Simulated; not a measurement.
# Au: what changed settings do

Aim: change settings of a sound input for Au at random, sound and unsound, see how each run ends, and step back from each failure until it runs.

Method: DFT PBE, scalar-relativistic, plane waves, PAW for the reference; the trials change it, as their inputs show.

3 further runs of the same task are left out: 3 set aside as unsound or not needed.

## 1. The starting structure

Symmetry: Cmcm, No. 63, orthorhombic system. Conventional cell: a = 2.823 Å, b = 5.112 Å, c = 4.893 Å, α = 90.00°, β = 90.00°, γ = 90.00°. Au (site symmetry m2m) has 12 Au at 2.82 to 2.97 Å as nearest neighbours.

Structure file:

```xyz
2
Lattice="1.4113 -2.5559 0.0000 1.4113 2.5559 0.0000 0.0000 0.0000 4.8932" Properties=species:S:1:pos:R:3 pbc="T T T"
Au    1.4113   -0.8451    1.2233
Au    1.4113    0.8451    3.6699
```

The structure comes from the Materials Project (structure only); it is used as listed.

## 2. The reference input

Input file input.yaml:

```yaml
crystal:
  lattice:
    - [1.411309965, -2.555933025, 0.0]
    - [1.411309965, 2.555933025, 0.0]
    - [0.0, 0.0, 4.89316961]
  atoms:
    - { symbol: Au, position: [0.66532797, 0.33467203, 0.25] }
    - { symbol: Au, position: [0.33467203, 0.66532797, 0.75] }
basis:
  ecutwfc: 420
kpoints:
  mp_grid: { grid: [6, 6, 4] }
hamiltonian:
  xc: pbe
scf:
  occupations: { method: gaussian, width: 0.1 }
output:
  forces: true
  stress: true
  eigenvalues: true
```


Settings here are deliberately varied, not converged. Energies are extrapolated to zero smearing. Many trials also carry a cap on SCF cycles, which stays when other changes are undone.

## 3. Trial 1

Changes to input.yaml since step 2:

```diff
@@ -9,3 +9,3 @@
 basis:
-  ecutwfc: 420
+  ecutwfc: 500
 kpoints:
@@ -13,3 +13,3 @@
 hamiltonian:
-  xc: pbe
+  xc: r2scan
 scf:
```

On the command line:

```bash
$ dft run input.yaml --threads 1 --pin off --max-ram 1331MiB --backend cpu --events-out ev --progress --plain --runs-dir out
```

Log, shortened:

```text
Warning: RAYON_NUM_THREADS=1 ignored (pool sized by the plan → 1); use --threads N
[...]
Pseudopotentials: kind: paw
Pseudopotential: Au, paw, valence charge 19, recommended cutoff 500 eV (meta_gga), Au.paw
Functional definition: r2SCAN
[...]
Crystal: 2 atoms, lattice volume = 35.301 Å³
Basis set: ecut = 500 eV, 889 PW (Γ), exchange–correlation on 96×96×144 points (64 copies of the dense FFT grid, shifted against one another)
Bands: 23, of which v1, the nominal top of the filled ones, is band 19 counted from 1 (18 counted from 0)
Symmetry: 8 space group operations
Space group: Cmcm (ITA 63), of the structure as read, at distance tolerance 3.3e-5 Å
k-points: 39 of 144
[...]
SCF iter   1: F=—  HF=-26326.929366 eV  |F-HF|=—  |Δ(HF+E_count)|=         —  Δρ=1.56e-2  dr2=8.69e-2  dr2_τ=6.21e-3  ethr=1.77e-3  ⟨swp⟩=4.9  Hψ=3408  notcnv=0
[...]
SCF iter   7: F=-26326.912157 eV  HF=-26326.912157 eV  |F-HF|=1.39e-8  |Δ(HF+E_count)|=   1.81e-7  Δρ=8.21e-6  dr2=2.21e-8  dr2_τ=3.20e-9  ethr=2.63e-10  ⟨swp⟩=6.5  Hψ=3860  notcnv=0
[...]
SCF converged after 7 iterations
Free energy (F): -26326.912157 eV
[...]
E sigma→0 (E₀):  -26326.909344 eV
Entropy (-TS):   -0.005626 eV (-2.813 meV/atom)
Fermi energy:    19.825418 eV
[...]
--- Forces (eV/Å), atoms counted from 1 ---
  atom   1  Au     0.00000000    -0.00221122    -0.00000000
  atom   2  Au     0.00000000     0.00221122     0.00000000
[...]
--- Stress (GPa, compression-positive) ---
        1.402023       0.000000      -0.000000
        0.000000       3.786026       0.000000
       -0.000000       0.000000      -4.695168
  P = ⅓ Tr σ = 0.1643 GPa (1.643 kbar)
--- Band table (eV; the first three rows and the last of 39) ---
  k-point 0: bands = ["-87.9744", "-87.9656", "-38.9436", "-38.7789", "-38.7645", "-38.7548", "-38.7507", "-38.7254", "9.8328", "12.1439", "14.5009", "14.5792", "14.9213", "15.1712", "15.4261", "15.7887", "15.9461", "17.1221", "17.1814", "18.6485", "21.9999", "34.7881", "35.7103"]
[...]
```

Run time: 9.6 s. Hardware: 1 thread of an x86-64 CPU, shared host; peak memory 0.4 GiB.

The run converges in 7 SCF iterations on 39 irreducible k-points: pressure 0.16 GPa, largest force 0.002 eV/Å, no gap on the mesh.

## 4. Trial 2

Changes to input.yaml since step 2:

```diff
@@ -15,3 +15,3 @@
 scf:
-  occupations: { method: gaussian, width: 0.1 }
+  occupations: { method: gaussian }
 output:
```

On the command line:

```bash
$ dft run input.yaml --threads 1 --pin off --max-ram 1331MiB --backend cpu --events-out ev --progress --plain --runs-dir out
```

Log, shortened:

```text
Warning: RAYON_NUM_THREADS=1 ignored (pool sized by the plan → 1); use --threads N
[...]
Pseudopotentials: kind: paw
Pseudopotential: Au, paw, valence charge 19, recommended cutoff 420 eV (normal), Au.paw
Functional definition: PBE
[...]
Crystal: 2 atoms, lattice volume = 35.301 Å³
Basis set: ecut = 420 eV, 693 PW (Γ), exchange–correlation on 40×40×72 points (8 copies of the dense FFT grid, shifted against one another)
Bands: 23, of which v1, the nominal top of the filled ones, is band 19 counted from 1 (18 counted from 0)
Symmetry: 8 space group operations
Space group: Cmcm (ITA 63), of the structure as read, at distance tolerance 3.3e-5 Å
k-points: 39 of 144
[...]
SCF iter   1: F=—  HF=-26298.548771 eV  |F-HF|=—  |Δ(HF+E_count)|=         —  Δρ=4.44e-3  dr2=3.15e-3  ethr=1.77e-3  ⟨swp⟩=4.6  Hψ=3341  notcnv=0
[...]
SCF iter   6: F=-26298.549533 eV  HF=-26298.549533 eV  |F-HF|=2.15e-10  |Δ(HF+E_count)|=   1.69e-8  Δρ=3.18e-6  dr2=2.15e-9  ethr=1.65e-10  ⟨swp⟩=2.7  Hψ=3167  notcnv=0
[...]
SCF converged after 6 iterations
Free energy (F): -26298.549533 eV
[...]
E sigma→0 (E₀):  -26298.547304 eV
Entropy (-TS):   -0.004459 eV (-2.230 meV/atom)
Fermi energy:    19.919899 eV
[...]
--- Forces (eV/Å), atoms counted from 1 ---
  atom   1  Au     0.00000000     0.02731121    -0.00000000
  atom   2  Au     0.00000000    -0.02731121     0.00000000
[...]
--- Stress (GPa, compression-positive) ---
        4.505268       0.000000      -0.000000
        0.000000       7.133511       0.000000
       -0.000000       0.000000      -1.487894
  P = ⅓ Tr σ = 3.3836 GPa (33.836 kbar)
--- Band table (eV; the first three rows and the last of 39) ---
  k-point 0: bands = ["-85.6431", "-85.6352", "-37.1841", "-37.0386", "-37.0170", "-37.0161", "-37.0009", "-36.9773", "10.1815", "12.5575", "14.9133", "14.9921", "15.3314", "15.5771", "15.8292", "16.1913", "16.3403", "17.4881", "17.5427", "18.6179", "22.0766", "34.1970", "35.1552"]
[...]
```

Wall time 4.2 s (1 thread of an x86-64 CPU, shared host); peak memory 0.31 GiB.

The run converges in 6 SCF iterations on 39 irreducible k-points: the reference's energy to 0.01 meV per atom, pressure 3.38 GPa, largest force 0.027 eV/Å, no gap on the mesh.

## 5. Trial 3

Changes to input.yaml since step 2:

```diff
@@ -8,8 +8,8 @@
     - { symbol: Au, position: [0.33467203, 0.66532797, 0.75] }
-basis:
-  ecutwfc: 420
+basis: {}
 kpoints:
-  mp_grid: { grid: [6, 6, 4] }
+  mp_grid: { grid: [2, 2, 1], shift: [0, 0, 0.5] }
 hamiltonian:
-  xc: pbe
+  xc: r2scan
+  pseudopotentials: { kind: nc }
 scf:
```

On the command line:

```bash
$ dft run input.yaml --threads 1 --pin off --max-ram 1331MiB --backend cpu --events-out ev --progress --plain --runs-dir out
```

Log, shortened:

```text
[...]
SCF converged after 7 iterations
Free energy (F): -8490.447095 eV
[...]
E sigma→0 (E₀):  -8490.446852 eV
Entropy (-TS):   -0.000484 eV (-0.242 meV/atom)
Fermi energy:    20.252012 eV
[...]
--- Forces (eV/Å), atoms counted from 1 ---
  atom   1  Au     0.00000000     1.75298945     0.00000000
  atom   2  Au     0.00000000    -1.75298945    -0.00000000
[...]
--- Stress (GPa, compression-positive) ---
       16.694191       0.000000      -0.000000
        0.000000      59.514332       0.000000
       -0.000000       0.000000      -7.861819
  P = ⅓ Tr σ = 22.7822 GPa (227.822 kbar)
--- Band table (eV) ---
  k-point 0: bands = ["-87.5984", "-87.5984", "-38.5051", "-38.5051", "-38.3915", "-38.3915", "-38.2913", "-38.2913", "11.5761", "11.5761", "14.7057", "14.7057", "14.9487", "14.9487", "15.2703", "15.2703", "16.9968", "16.9968", "17.0022", "17.0022", "30.3612", "30.3612", "35.0694"]
[...]
```

Run time: 7.1 s. Hardware: 1 thread of an x86-64 CPU, shared host; peak memory 0.49 GiB.

The run converges in 7 SCF iterations on 3 irreducible k-points: pressure 22.78 GPa, largest force 1.753 eV/Å, no gap on the mesh.

## 6. Trial 4

Changes to input.yaml since step 2:

```diff
@@ -8,6 +8,8 @@
     - { symbol: Au, position: [0.33467203, 0.66532797, 0.75] }
+  symmetry: { detect: true }
 basis:
   ecutwfc: 420
+  ecutrho_ratio: 3
 kpoints:
-  mp_grid: { grid: [6, 6, 4] }
+  mp_grid: { grid: [7, 1, 1] }
 hamiltonian:
@@ -16,2 +18,4 @@
   occupations: { method: gaussian, width: 0.1 }
+  max_iter: 80
+  convergence: { dr2_threshold: "1e-9 eV" }
 output:
```

On the command line:

```bash
$ dft run input.yaml --threads 1 --pin off --max-ram 1331MiB --backend cpu --events-out ev --progress --plain --runs-dir out
```

Log, shortened:

```text
Warning: basis.ecutrho_ratio = 3 (ecutrho = 1260 eV) is below the records' recommended 1680 eV
Warning: crystal.symmetry: narrowed to the stabiliser of the k-point mesh — unitary ops 8 → 4; excluded 4 operations that carry a point of the 7×1×1 mesh (shift [0, 0, 0]) off the mesh (the run samples exactly the mesh kpoints.mp_grid names, as under crystal.symmetry.detect: false, and [...]
Warning: output.stress: scf.convergence.dr2_threshold = 1e-9 eV is looser than the 2e-10 eV advised for a printed stress (1e-10 eV for each atom of the cell: 2). What an SCF threshold leaves in a stress goes as its square root, and in the free energy as the threshold itself, and one [...]
settings of this run that can trade accuracy for cost: basis.ecutrho_ratio < 4. Do not mix this run's numbers with those of runs without the same settings; the input reference describes each key
Warning: RAYON_NUM_THREADS=1 ignored (pool sized by the plan → 1); use --threads N
[...]
Pseudopotentials: kind: paw
Pseudopotential: Au, paw, valence charge 19, recommended cutoff 420 eV (normal), Au.paw
Functional definition: PBE
[...]
Crystal: 2 atoms, lattice volume = 35.301 Å³
Basis set: ecut = 420 eV, 693 PW (Γ), exchange–correlation on 36×36×64 points (8 copies of the dense FFT grid, shifted against one another)
Bands: 23, of which v1, the nominal top of the filled ones, is band 19 counted from 1 (18 counted from 0)
Symmetry: 4 space group operations
k-points: 4 of 7
[...]
SCF iter   1: F=—  HF=-26302.171330 eV  |F-HF|=—  |Δ(HF+E_count)|=         —  Δρ=5.57e-2  dr2=4.81e-1  ethr=1.77e-3  ⟨swp⟩=4.8  Hψ=353  notcnv=0
[...]
SCF iter   7: F=-26301.974550 eV  HF=-26301.974550 eV  |F-HF|=3.42e-10  |Δ(HF+E_count)|=   1.55e-9  Δρ=1.66e-6  dr2=6.78e-10  ethr=2.63e-12  ⟨swp⟩=3.0  Hψ=390  notcnv=0
[...]
SCF converged after 7 iterations
Free energy (F): -26301.974550 eV
[...]
E sigma→0 (E₀):  -26301.966475 eV
Entropy (-TS):   -0.016150 eV (-8.075 meV/atom)
Fermi energy:    18.735115 eV
[...]
--- Forces (eV/Å), atoms counted from 1 ---
  atom   1  Au     1.47928322    -0.89286891    -0.00000000
  atom   2  Au    -1.47928322     0.89286891     0.00000000
[...]
--- Stress (GPa, compression-positive) ---
       -3.430000     -12.785402      -0.000000
      -12.785400     -16.937423      -0.000000
       -0.000000      -0.000000     -12.518944
  P = ⅓ Tr σ = -10.9621 GPa (-109.621 kbar)
--- Band table (eV) ---
[... band rows left out ...]
[...]
settings of this run that can trade accuracy for cost: basis.ecutrho_ratio < 4. Do not mix this run's numbers with those of runs without the same settings; the input reference describes each key
```

Wall time 1.8 s (1 thread of an x86-64 CPU, shared host); peak memory 0.28 GiB.

The run converges in 7 SCF iterations on 4 irreducible k-points: energy 1.71 eV per atom below the reference, pressure -10.96 GPa, largest force 1.728 eV/Å, no gap on the mesh. It warns that the density cutoff lies under the recommended one; that the mesh lowers the symmetry; that the typed SCF threshold is loose for the stress.

[end of part 1 of 2]
